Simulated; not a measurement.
# GeAsH₃+ (quartet): one geometry, many settings

What do other methods and options give for GeAsH₃+ (quartet) at this geometry, and how long do they take?

The runs use an electronic-structure code, Gaussian basis; the settings change from run to run.

27 further runs of the same task are left out: 17 that didn't finish, 10 set aside as unsound or not needed.

### Step 1. What is computed

The geometry is a PBE0/def2-TZVP stationary point (not a proven minimum) of the parent state, kept for this charge and spin. No spin-orbit coupling is included. The filled d shell of Ge, As may be among the frozen orbitals whatever the setting's name suggests; the logs give the count.

5 atoms, charge 1, spin multiplicity 4.

Atoms are counted from 1 here; the program's logs count them from 0.

Bond lengths: Ge1–As2 2.417 Å, Ge1–H3 1.540 Å, Ge1–H4 1.540 Å, Ge1–H5 1.540 Å. Angles: As2–Ge1–H3 110.3°, As2–Ge1–H4 110.3°, As2–Ge1–H5 110.3°, H3–Ge1–H4 108.7°, H3–Ge1–H5 108.7°, H4–Ge1–H5 108.7°.

### Step 2. MP2 on ROHF/cc-pVDZ

Input file in.yaml:

```yaml
crystal:
  periodic: [false, false, false]
  atoms:
    - {symbol: Ge, position_ang: [-1.191943, -0.008234, 0.002120]}
    - {symbol: As, position_ang: [1.225257, 0.008464, -0.002179]}
    - {symbol: H, position_ang: [-1.734783, 1.432476, 0.005020]}
    - {symbol: H, position_ang: [-1.717585, -0.735786, 1.252999]}
    - {symbol: H, position_ang: [-1.722058, -0.732435, -1.248816]}
basis:
  gaussian: {orbitals: cc-pVDZ}
total_charge: 1
magnetization: {spin_polarized: false, initial_magnetization: 3}
correlation: {method: mp2, electrons: valence}
```

Command:

```console
dft run in.yaml --threads 1 --pin off --events-out ev --progress --plain --max-ram 2393MiB
```

Standard output:

```text
Functional definition: HF
  name "HF"
  cite "Fock, Z. Phys. 61, 126 (1930) doi:10.1007/BF01340294"
  parent pbe
  exchange = exact_x
  correlation = 0
784 factors; integrals over basis functions are off by at most 8.8e-4 eV
mean field evaluation 1: about -117305.0221 eV, gradient 9.9e0 eV
mean field evaluation 2: about -117305.0260 eV, gradient 9.9e0 eV
mean field evaluation 4: about -117306.1303 eV, gradient 1.4e0 eV
mean field evaluation 8: about -117306.1569 eV, gradient 4.2e-3 eV
mean field -117306.15691545 eV, -4310.9217536739 hartree, gradient 3.4e-6 eV, S^2 3.750000; 0 other end points of the search recorded, 0 dependent functions left out
mean field evaluation 16: about -117306.1844 eV, gradient 9.6e-1 eV
18 core orbitals not correlated: weight in the atoms' cores, before any rotation towards them, 1.000 or more for the frozen orbitals, at most 0.000 for the correlated occupied ones
reference -117306.15691545 eV, -4310.9217536739 hartree; 17, 14 occupied and 34, 37 virtual orbitals, 784 factors
second order -5.01395932 eV of doubles, -0.03516692 eV of singles
Total energy: -117311.20604170 eV, -4311.1073056410 hartree
```

Run time: 11 s. Hardware: 1 thread of Intel Xeon at 2.50GHz, shared host.

### Step 3. CASSCF(7,5)/6-31G

Edit in.yaml of step 2 so:

```diff
@@ -9,5 +9,6 @@
 basis:
-  gaussian: {orbitals: cc-pVDZ}
+  gaussian: {orbitals: 6-31G, fitting: {mean_field: def2-universal-jkfit}}
 total_charge: 1
 magnetization: {spin_polarized: false, initial_magnetization: 3}
-correlation: {method: mp2, electrons: valence}
+correlation: {active_space: {window: {electrons: 7, orbitals: 5}}}
+output: {forces: true}
```

Launched as before.

Standard output:

```text
Functional definition: HF
  name "HF"
  cite "Fock, Z. Phys. 61, 126 (1930) doi:10.1007/BF01340294"
  parent pbe
  exchange = exact_x
  correlation = 0
586 factors; integrals over basis functions are off by at most 8.1e-2 eV
mean field evaluation 1: about -117287.8629 eV, gradient 9.1e0 eV
mean field evaluation 2: about -117288.7618 eV, gradient 2.9e0 eV
mean field evaluation 4: about -117288.8554 eV, gradient 5.6e-1 eV
mean field -117288.86419033 eV, -4310.2862577471 hartree, gradient 2.0e-6 eV, S^2 3.750000; 0 other end points of the search recorded, 0 dependent functions left out
reference -117288.86419033 eV, -4310.2862577471 hartree; 35, 32 occupied and 29, 32 virtual orbitals, 586 factors
state -117288.86570197 eV, -4310.2863132989 hartree
the calculation of the forces begins
Total energy: -117288.86570197 eV, -4310.2863132989 hartree
Atom 0 at    -1.191943    -0.008234     0.002120 Å, force    -4.142328    -0.027115     0.007108 eV/Å
Atom 1 at     1.225257     0.008464    -0.002179 Å, force     1.728328     0.011775    -0.003045 eV/Å
Atom 2 at    -1.734783     1.432476     0.005020 Å, force     0.804985    -0.020069    -0.001327 eV/Å
Atom 3 at    -1.717585    -0.735786     1.252999 Å, force     0.804445     0.017788    -0.023795 eV/Å
Atom 4 at    -1.722058    -0.732435    -1.248816 Å, force     0.804569     0.017621     0.021059 eV/Å
Dipole moment:     0.176742     0.000971    -0.000271 e Å
```

Wall time 15 s (1 thread of Intel Xeon at 2.50GHz, shared host).

From the report: 10 determinants; active occupations 2.00, 2.00, 1.00, 1.00, 1.00.

### Step 4. HF/cc-pVDZ

Edit in.yaml of step 3 so:

```diff
@@ -9,6 +9,7 @@
 basis:
-  gaussian: {orbitals: 6-31G, fitting: {mean_field: def2-universal-jkfit}}
+  gaussian: {orbitals: cc-pVDZ}
 total_charge: 1
 magnetization: {spin_polarized: false, initial_magnetization: 3}
-correlation: {active_space: {window: {electrons: 7, orbitals: 5}}}
-output: {forces: true}
+hamiltonian: {xc: hf}
+scf: {lower_state_search: off}
+output: {orbitals: {seedname: orbitals}}
```

Launched as before.

Standard output:

```text
Functional definition: HF
  name "HF"
  cite "Fock, Z. Phys. 61, 126 (1930) doi:10.1007/BF01340294"
  parent pbe
  exchange = exact_x
  correlation = 0
these checks for a lower state are left out or cut short: stability, starts, cluster_reference, orbital_swaps, neighbouring_geometries, increment
784 factors; integrals over basis functions are off by at most 8.8e-4 eV
mean field evaluation 1: about -117305.0221 eV, gradient 9.9e0 eV
mean field evaluation 2: about -117305.0260 eV, gradient 9.9e0 eV
mean field evaluation 4: about -117306.1303 eV, gradient 1.4e0 eV
mean field evaluation 8: about -117306.1569 eV, gradient 4.2e-3 eV
mean field -117306.15691545 eV, -4310.9217536739 hartree, gradient 3.4e-6 eV, S^2 3.750000; 0 other end points of the search recorded, 0 dependent functions left out
reference -117306.15691545 eV, -4310.9217536739 hartree; 35, 32 occupied and 34, 37 virtual orbitals, 784 factors
Total energy: -117306.15691545 eV, -4310.9217536739 hartree
Checks for a lower state left out: stability, starts, cluster_reference, orbital_swaps, neighbouring_geometries, increment
```

It took 4.3 s on 1 thread of Intel Xeon at 2.50GHz, shared host.

### Step 5. MRCISD+Q(relaxed)(7,5)/STO-3G

Edit in.yaml of step 4 so:

```diff
@@ -9,7 +9,5 @@
 basis:
-  gaussian: {orbitals: cc-pVDZ}
+  gaussian: {orbitals: STO-3G}
 total_charge: 1
 magnetization: {spin_polarized: false, initial_magnetization: 3}
-hamiltonian: {xc: hf}
-scf: {lower_state_search: off}
-output: {orbitals: {seedname: orbitals}}
+correlation: {method: fic_mrcisd_q_relaxed, electrons: outside_noble_gas, active_space: {window: {electrons: 7, orbitals: 5}}}
```

The command is unchanged.

Standard output:

```text
Functional definition: HF
  name "HF"
  cite "Fock, Z. Phys. 61, 126 (1930) doi:10.1007/BF01340294"
  parent pbe
  exchange = exact_x
  correlation = 0
390 factors; integrals over basis functions are off by at most 2.4e-5 eV
mean field evaluation 1: about -115989.7889 eV, gradient 7.0e0 eV
mean field evaluation 2: about -115989.7914 eV, gradient 7.0e0 eV
mean field evaluation 4: about -115990.4235 eV, gradient 7.4e-1 eV
mean field evaluation 8: about -115990.4411 eV, gradient 2.2e-3 eV
mean field -115990.44111498 eV, -4262.5700898306 hartree, gradient 2.6e-6 eV, S^2 3.750000; 0 other end points of the search recorded, 0 dependent functions left out
reference -115990.44111498 eV, -4262.5700898306 hartree; 35, 32 occupied and 4, 7 virtual orbitals, 390 factors
state -115990.44197915 eV, -4262.5701215883 hartree
contracted CI cycle   1: correlation 0.00000000 eV, 0.0000000000 hartree, residual 7.43e0 eV
contracted CI cycle   2: correlation -1.60508151 eV, -0.0589856575 hartree, residual 1.33e0 eV
contracted CI cycle   3: correlation -1.65447106 eV, -0.0608006899 hartree, residual 3.29e-1 eV
contracted CI cycle   4: correlation -1.65797573 eV, -0.0609294841 hartree, residual 9.52e-2 eV
contracted CI cycle   5: correlation -1.65826721 eV, -0.0609401961 hartree, residual 2.53e-2 eV
contracted CI cycle   6: correlation -1.65828639 eV, -0.0609409009 hartree, residual 7.68e-3 eV
contracted CI cycle   7: correlation -1.65828815 eV, -0.0609409653 hartree, residual 2.55e-3 eV
contracted CI cycle   8: correlation -1.65828836 eV, -0.0609409732 hartree, residual 6.61e-4 eV
state -115990.44197915 eV, -4262.5701215883 hartree; corrected -115992.18842377 eV, -4262.6343022443 hartree
WARN: 2 active orbitals are nearly empty or full. The corrections depend on them more than the energy does, and are more stable in an active space without them
Total energy: -115992.18842377 eV, -4262.6343022443 hartree
```

Run time: 5.5 s. Hardware: 1 thread of Intel Xeon at 2.50GHz, shared host.

From the report: 10 determinants; active occupations 2.00, 2.00, 1.00, 1.00, 1.00. The report marks this result as in doubt.

### Step 6. MP2 on ROHF/6-31G

Edit in.yaml of step 5 so:

```diff
@@ -9,5 +9,5 @@
 basis:
-  gaussian: {orbitals: STO-3G}
+  gaussian: {orbitals: 6-31G, fitting: {mean_field: def2-universal-jkfit}}
 total_charge: 1
 magnetization: {spin_polarized: false, initial_magnetization: 3}
-correlation: {method: fic_mrcisd_q_relaxed, electrons: outside_noble_gas, active_space: {window: {electrons: 7, orbitals: 5}}}
+correlation: {method: mp2, electrons: outside_noble_gas}
```

The command is unchanged.

Standard output:

```text
Functional definition: HF
  name "HF"
  cite "Fock, Z. Phys. 61, 126 (1930) doi:10.1007/BF01340294"
  parent pbe
  exchange = exact_x
  correlation = 0
586 factors; integrals over basis functions are off by at most 8.1e-2 eV
mean field evaluation 1: about -117287.8629 eV, gradient 9.1e0 eV
mean field evaluation 2: about -117288.7618 eV, gradient 2.9e0 eV
mean field evaluation 4: about -117288.8554 eV, gradient 5.6e-1 eV
mean field evaluation 8: about -117288.8642 eV, gradient 2.0e-6 eV
mean field -117288.86419033 eV, -4310.2862577471 hartree, gradient 2.0e-6 eV, S^2 3.750000; 0 other end points of the search recorded, 0 dependent functions left out
28 core orbitals not correlated: weight in the atoms' cores, before any rotation towards them, 0.998 or more for the frozen orbitals, at most 0.001 for the correlated occupied ones
reference -117288.86419033 eV, -4310.2862577471 hartree; 7, 4 occupied and 29, 32 virtual orbitals, 586 factors
second order -1.95977504 eV of doubles, -0.01809702 eV of singles
Total energy: -117290.84206239 eV, -4310.3589432047 hartree
```

Run time: 6 s. Hardware: 1 thread of Intel Xeon at 2.50GHz, shared host.

### Step 7. CCSD(T)/cc-pVDZ

Edit in.yaml of step 6 so:

```diff
@@ -9,5 +9,8 @@
 basis:
-  gaussian: {orbitals: 6-31G, fitting: {mean_field: def2-universal-jkfit}}
+  gaussian: {orbitals: cc-pVDZ}
 total_charge: 1
 magnetization: {spin_polarized: false, initial_magnetization: 3}
-correlation: {method: mp2, electrons: outside_noble_gas}
+hamiltonian: {xc: {name: PBE}}
+correlation: {method: ccsd_t, electrons: outside_noble_gas}
+accuracy: high
+scf: {lower_state_search: light}
```

Launched as before.

Standard output:

```text
Functional definition: PBE
  name "PBE"
  cite "Perdew, Burke & Ernzerhof, Phys. Rev. Lett. 77, 3865 (1996) doi:10.1103/PhysRevLett.77.3865"
  parent pbe
  parameter kappa = 0.804
  parameter beta = 0.06672455060314922
  exchange = pbe_x(kappa = kappa, mu = beta*pi^2/3)
  correlation = pbe_c(beta = beta)
1475 factors; integrals over basis functions are off by at most 4.8e-9 eV
mean field evaluation 1: about -117376.5781 eV, gradient 1.4e1 eV
mean field evaluation 2: about -117376.5714 eV, gradient 1.4e1 eV
mean field evaluation 4: about -117377.8158 eV, gradient 6.3e0 eV
mean field evaluation 8: about -117378.0153 eV, gradient 1.9e-1 eV
mean field evaluation 16: about -117378.0156 eV, gradient 4.3e-5 eV
mean field evaluation 32: about -117378.0156 eV, gradient 2.2e-8 eV
mean field -117378.01561643 eV, -4313.5625122274 hartree, gradient 1.1e-8 eV, S^2 3.750000; 1 other end points of the search recorded, 0 dependent functions left out
28 core orbitals not correlated: weight in the atoms' cores, before any rotation towards them, 0.999 or more for the frozen orbitals, at most 0.000 for the correlated occupied ones
reference -117305.12108850 eV, -4310.8836877354 hartree; 7, 4 occupied and 34, 37 virtual orbitals, 1475 factors
second order -4.31096672 eV of doubles, -0.41567912 eV of singles
cycle   1  -5.36007582 eV  change   -6.4e-1 eV  update   6.3e-2
cycle   2  -5.57352847 eV  change   -2.1e-1 eV  update   2.2e-2
cycle   3  -5.60733143 eV  change   -3.4e-2 eV  update   6.6e-3
cycle   4  -5.60956127 eV  change   -2.2e-3 eV  update   2.9e-3
cycle   5  -5.60973271 eV  change   -1.7e-4 eV  update   1.0e-3
cycle   6  -5.60961904 eV  change    1.1e-4 eV  update   3.5e-4
cycle   7  -5.60969498 eV  change   -7.6e-5 eV  update   1.1e-4
cycle   8  -5.60970524 eV  change   -1.0e-5 eV  update   3.3e-5
cycle   9  -5.60969695 eV  change    8.3e-6 eV  update   1.1e-5
cycle  10  -5.60969848 eV  change   -1.5e-6 eV  update   3.9e-6
cycle  11  -5.60969859 eV  change   -1.1e-7 eV  update   1.4e-6
cycle  12  -5.60969873 eV  change   -1.5e-7 eV  update   4.2e-7
cycle  13  -5.60969837 eV  change    3.6e-7 eV  update   1.6e-7
cycle  14  -5.60969832 eV  change    5.6e-8 eV  update   7.0e-8
cycle  15  -5.60969831 eV  change    4.1e-9 eV  update   3.2e-8
cycle  16  -5.60969830 eV  change    1.4e-8 eV  update   2.1e-8
cycle  17  -5.60969834 eV  change   -3.6e-8 eV  update   7.8e-8
cycle  18  -5.60969833 eV  change    7.8e-9 eV  update   2.4e-8
cycle  19  -5.60969832 eV  change    6.1e-9 eV  update   7.5e-9
cycle  20  -5.60969832 eV  change    1.9e-9 eV  update   2.8e-9
cycle  21  -5.60969832 eV  change  -3.1e-10 eV  update   1.1e-9
perturbative correction -0.12933948 eV, -0.0047531383 hartree
Total energy: -117310.86012630 eV, -4311.0945934845 hartree
```

It took 35 s on 1 thread of Intel Xeon at 2.50GHz, shared host; peak memory 0.36 GiB.

From the report: correlation -5.7390 eV; T1 0.032; largest double amplitude 0.05. The orbitals are Kohn-Sham ones, so correlation energy and T1 don't compare with those on Hartree-Fock orbitals.

### Step 8. The runs in one table

Where basis and cores are those of an earlier UCCSDT(Q)/cc-pVDZ run (-117311.4000 eV), and the state is the same kind, the miss against it is given. † marks a result that the program doubts.

```
                            level         correlated  functions   energy (eV)  from UCCSDT(Q) (meV)   time
              MP2 on ROHF/cc-pVDZ            valence         69  -117311.2060                         11 s
                CASSCF(7,5)/6-31G                            64  -117288.8657                         15 s
                       HF/cc-pVDZ                            69  -117306.1569                5243.1  4.3 s
  MRCISD+Q(relaxed)(7,5)/STO-3G †  outside noble gas         39  -115992.1884                        5.5 s
                MP2 on ROHF/6-31G  outside noble gas         64  -117290.8421                          6 s
CCSD(T)/cc-pVDZ (on PBE orbitals)  outside noble gas         69  -117310.8601                 539.9   35 s
```

### Step 9. Results

| quantity | value |
| --- | --- |
| runs | 6 |
| quickest | HF/cc-pVDZ, 4.3 s |
| slowest | CCSD(T)/cc-pVDZ (on PBE orbitals), 35 s |

In words: Total energies in different bases, with other cores or another treatment of relativity can't be set against each other. CCSD(T)/cc-pVDZ (on PBE orbitals) took 8 times as long as HF/cc-pVDZ; the jobs differ in more than the method. Hartree-Fock, CASSCF and CASCI lack dynamic correlation by design. Cores frozen from Kohn-Sham orbitals shift the total energy.
